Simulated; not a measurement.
# Cd: stress in a strained cell

Cd is deformed so: equal xx and yy strain of -1 %. What stress and forces result, by LAPW, PAW and all-electron datasets made for the crystal?

Program: an electronic-structure code. Level of theory: DFT PBEsol, scalar-relativistic. These are calculated values, not measurements.

**1. The structure to begin with**

The structure is hexagonal, space group P6_3/mmc (No. 194). Conventional cell: a = 2.979 Å, b = 2.979 Å, c = 5.618 Å, α = 90.00°, β = 90.00°, γ = 120.00°. Cd (site symmetry -6m2) has 12 Cd at 2.98 to 3.29 Å as nearest neighbours.

Structure file:

```xyz
2
Lattice="2.9789 0.0000 0.0000 -1.4894 2.5798 0.0000 0.0000 0.0000 5.6177" Properties=species:S:1:pos:R:3 pbc="T T T"
Cd    0.0000    1.7199    1.4044
Cd    1.4894    0.8599    4.2132
```

Atoms are numbered in the order of the input: Cd1, Cd2.

**2. The deformed structure**

Space group P6_3/mmc before, P6_3/mmc after.

**3. All-electron LAPW**

Input file input.yaml:

```yaml
crystal:
  lattice:
    - [2.949083783, 0.0, 0.0]
    - [-1.4745418915, 2.5539814739, 0.0]
    - [0.0, 0.0, 5.61765]
  atoms:
    - { symbol: Cd, position: [0.3333333333, 0.6666666667, 0.25] }
    - { symbol: Cd, position: [0.6666666667, 0.3333333333, 0.75] }
kpoints:
  mp_grid: { grid: [16, 16, 7] }
  band_path:
    path:
      - [0.0, 0.0, 0.0]
      - [0.5, 0.0, 0.0]
      - [0.3333333333, 0.3333333333, 0.0]
      - [0.0, 0.0, 0.0]
      - [0.0, 0.0, 0.5]
      - [0.5, 0.0, 0.5]
      - [0.3333333333, 0.3333333333, 0.5]
      - [0.0, 0.0, 0.5]
      - [0.5, 0.0, 0.5]
    npoints: 5
scf:
  occupations: { method: fermi_dirac, width: 0.05 }
hamiltonian:
  xc: pbesol
  pseudopotentials: { kind: all_electron, lapw: { basis_error: 0.001 } }
output:
  forces: true
  stress: true
  eigenvalues: true
```

Launch:

```console
dft run input.yaml --threads 1 --pin off --max-ram 3072MiB --backend cpu --events-out ev --progress --plain --runs-dir out
```

Log, cut to the lines that bear on the results:

```text
LAPW: plane waves up to 7.755 Å⁻¹, error target 1.0e-3 eV per atom; small_component_spin mean_spin; Cd in spheres of 1.475 Å, 20 of its electrons in bands, Dirac shells []
[...]
Pseudopotentials: kind: all_electron
Pseudopotential: Cd, LAPW, valence charge 20, Koelling and Harmon's equation, gaussian nucleus
Functional definition: PBEsol
[...]
Crystal: 2 atoms, lattice volume = 42.312 Å³
Basis set: ecut = 229.11823883215087 eV, 337 PW (Γ), exchange–correlation at level 2
Bands: 24, of which v1, the nominal top of the filled ones, is band 20 counted from 1 (19 counted from 0)
Symmetry: 24 space group operations
Space group: P63/mmc (ITA 194), of the structure as read, at distance tolerance 3.5e-5 Å
k-points: 120 of 1792
[...]
SCF iter   1: F=—  HF=-304330.282966 eV  |F-HF|=—  |Δ(HF+E_count)|=         —  Δρ=1.49e-2  dr2=7.08e-2  ethr=1.76e-4  ⟨swp⟩=3.0  Hψ=19614  notcnv=0
[...]
SCF iter   8: F=-304330.133624 eV  HF=-304330.133624 eV  |F-HF|=1.18e-8  |Δ(HF+E_count)|=   1.60e-7  Δρ=8.43e-6  dr2=3.41e-8  ethr=2.11e-9  ⟨swp⟩=2.0  Hψ=8302  notcnv=0
[...]
NSCF: frozen V_eff on 41 k-points
SCF converged after 8 iterations
Free energy (F): -304330.133624 eV
[...]
E sigma→0 (E₀):  -304330.131504 eV
Entropy (-TS):   -0.004239 eV (-2.119 meV/atom)
Fermi energy:    16.053644 eV
[...]
--- Forces (eV/Å), atoms counted from 1 ---
  atom   1  Cd     0.00000000     0.00000000     0.00000000
  atom   2  Cd     0.00000000     0.00000000     0.00000000
[...]
--- Stress (GPa, compression-positive) ---
        0.040331       0.000000       0.000000
        0.000000       0.040331       0.000000
        0.000000       0.000000      -0.806138
  P = ⅓ Tr σ = -0.2418 GPa (-2.418 kbar)
--- Band table (eV; the first three rows and the last of 120) ---
  k-point 0: bands = ["-86.9275", "-86.9263", "-48.0177", "-47.9972", "-47.9769", "-47.9769", "-47.9747", "-47.9747", "6.1195", "6.3811", "6.8118", "6.8118", "6.8633", "6.8633", "7.0549", "7.3858", "7.3858", "7.6381", "7.6381", "12.8667", "12.9390", "26.2230", "29.9114", "30.8747"]
[...]
```

Run time: 30 s. Hardware: 1 thread of Arm Neoverse V2, shared host; peak memory 0.44 GiB.

This run gives: pressure -0.24 GPa; no gap.

**4. PAW with frozen cores**

Input file input.yaml:

```yaml
crystal:
  lattice:
    - [2.949083783, 0.0, 0.0]
    - [-1.4745418915, 2.5539814739, 0.0]
    - [0.0, 0.0, 5.61765]
  atoms:
    - { symbol: Cd, position: [0.3333333333, 0.6666666667, 0.25] }
    - { symbol: Cd, position: [0.6666666667, 0.3333333333, 0.75] }
kpoints:
  mp_grid: { grid: [16, 16, 7] }
scf:
  occupations: { method: fermi_dirac, width: 0.05 }
hamiltonian:
  xc: pbesol
  pseudopotentials: { kind: paw }
output:
  forces: true
  stress: true
  eigenvalues: true
  efg: { contact_densities: true }
```

Launch:

```console
dft run input.yaml --threads 1 --pin off --max-ram 3072MiB --backend cpu --events-out ev --progress --plain --runs-dir out
```

Log, cut to the lines that bear on the results:

```text
Cd: output.efg is read without spin–orbit coupling, which moves field gradients at and beside such atoms by some per cent and up to a factor of two; PAW files take it under magnetization.noncollinear and magnetization.spin_orbit
[...]
Pseudopotentials: kind: paw
Pseudopotential: Cd, paw, valence charge 20, recommended cutoff 420 eV (normal)
[... 1 set-up line as earlier in the session ...]
[...]
Crystal: 2 atoms, lattice volume = 42.312 Å³
Basis set: ecut = 420 eV, 835 PW (Γ), exchange–correlation on 40×40×80 points (8 copies of the dense FFT grid, shifted against one another)
Bands: 24, of which v1, the nominal top of the filled ones, is band 20 counted from 1 (19 counted from 0)
[... 2 set-up lines as earlier in the session ...]
k-points: 120 of 1792
[...]
Free energy (F): -16368.124306 eV
[...]
E sigma→0 (E₀):  -16368.122187 eV
Entropy (-TS):   -0.004238 eV (-2.119 meV/atom)
Fermi energy:    14.892714 eV
[...]
--- Forces (eV/Å), atoms counted from 1 ---
  atom   1  Cd     0.00000000    -0.00000000     0.00000000
  atom   2  Cd     0.00000000     0.00000000     0.00000000
[...]
--- Stress (GPa, compression-positive) ---
        0.049056      -0.000000       0.000000
       -0.000000       0.049056       0.000000
        0.000000       0.000000      -0.802414
  P = ⅓ Tr σ = -0.2348 GPa (-2.348 kbar)
--- PAW observables at the nuclei: V_zz in 10²¹ V/m², potentials from the cell's mean, atoms counted from 1 ---
  atom   1  Cd V_zz =    +8.054617   η = 0.0000   by run symmetry: allowed
            electrostatic potential = -7710.488424 V   contact ρ = 1034417.126302 e/Å³
  atom   2  Cd V_zz =    +8.054617   η = 0.0000   by run symmetry: allowed
            electrostatic potential = -7710.488424 V   contact ρ = 1034417.126302 e/Å³
--- Band table (eV; the first three rows and the last of 120) ---
[... band rows left out ...]
[...]
```

Run time: 6 s. Hardware: 1 thread of Arm Neoverse V2, shared host; peak memory 0.38 GiB.

Read from it: pressure -0.23 GPa; no gap; Vzz Cd1 8.05 (η = 0.00) (10²¹ V/m²).

**5. Datasets made for this crystal**

Changes to input.yaml since step 4:

```diff
@@ -14,3 +14,3 @@
   xc: pbesol
-  pseudopotentials: { kind: paw }
+  pseudopotentials: { kind: all_electron, datasets: crystal }
 output:
```

Launch:

```console
dft run input.yaml --threads 1 --pin off --max-ram 3072MiB --backend cpu --events-out ev --progress --plain --runs-dir out
```

Log, cut to the lines that bear on the results:

```text
[...]
band count auto-derived: 17 (N_el = 24.0; filled up to band 12; 16 by the electrons, moments and atoms)
Cd: output.efg is read without spin–orbit coupling, which moves field gradients at and beside such atoms by some per cent and up to a factor of two; PAW files take it under magnetization.noncollinear and magnetization.spin_orbit
[...]
[... 1 set-up line as earlier in the session ...]
Pseudopotential: Cd, paw, valence charge 12, recommended cutoff 260 eV (normal), Koelling and Harmon's equation, gaussian nucleus
[... 1 set-up line as earlier in the session ...]
[...]
Crystal: 2 atoms, lattice volume = 42.312 Å³
Basis set: ecut = 260 eV, 399 PW (Γ), exchange–correlation on 32×32×60 points (8 copies of the dense FFT grid, shifted against one another)
Bands: 17, of which v1, the nominal top of the filled ones, is band 12 counted from 1 (11 counted from 0)
[... 1 set-up line as earlier in the session ...]
[...]
--- Forces (eV/Å), atoms counted from 1 ---
  atom   1  Cd     0.00000000    -0.00000000     0.00000000
  atom   2  Cd    -0.00000000     0.00000000     0.00000000
[...]
--- Stress (GPa, compression-positive) ---
        0.041595      -0.000000       0.000000
       -0.000000       0.041595       0.000000
        0.000000       0.000000      -0.808474
  P = ⅓ Tr σ = -0.2418 GPa (-2.418 kbar)
--- PAW observables at the nuclei: V_zz in 10²¹ V/m², potentials from the cell's mean, atoms counted from 1 ---
  atom   1  Cd V_zz =    +8.249846   η = 0.0000   by run symmetry: allowed
            electrostatic potential = -7708.552759 V   contact ρ = 1034387.261662 e/Å³
  atom   2  Cd V_zz =    +8.249846   η = 0.0000   by run symmetry: allowed
            electrostatic potential = -7708.552759 V   contact ρ = 1034387.261662 e/Å³
--- Band table (eV; the first three rows and the last of 120) ---
  k-point 0: bands = ["6.1195", "6.3812", "6.8117", "6.8117", "6.8633", "6.8633", "7.0548", "7.3858", "7.3858", "7.6381", "7.6381", "12.8667", "12.9390", "26.2230", "29.9111"]
[...]
```

Run time: 11 s. Hardware: 1 thread of Arm Neoverse V2, shared host; peak memory 0.43 GiB.

In short: pressure -0.24 GPa; no gap; Vzz Cd1 8.25 (η = 0.00) (10²¹ V/m²).

**6. Stress and forces compared**

Stress (GPa, compression positive):

```
          method    xx    yy     zz    yz    xz    xy
            LAPW  0.04  0.04  -0.81  0.00  0.00  0.00
             PAW  0.05  0.05  -0.80  0.00  0.00  0.00
crystal datasets  0.04  0.04  -0.81  0.00  0.00  0.00
```

| method | pressure (GPa) | Vzz Cd1 (10²¹ V/m²) | SCF cycles, all passes |
| --- | --- | --- | --- |
| LAPW | -0.24 | – | 8 |
| PAW | -0.23 | 8.05 | 6 |
| crystal datasets | -0.24 | 8.25 | 8 |

**7. What came out**

| quantity | value |
| --- | --- |
| pressure | LAPW -0.24, PAW -0.23, crystal datasets -0.24 GPa |
| largest shear or deviatoric stress (LAPW) | 0.56 GPa |

The largest part of the stress beyond the pressure is 0.56 GPa in size, in the zz component; the atoms are carried along and not relaxed. No run of the undeformed cell stands beside it, so the pressure holds what the given cell had before the change. PAW: stress within 0.01 GPa of LAPW. Crystal datasets: stress within 0.01 GPa of LAPW.
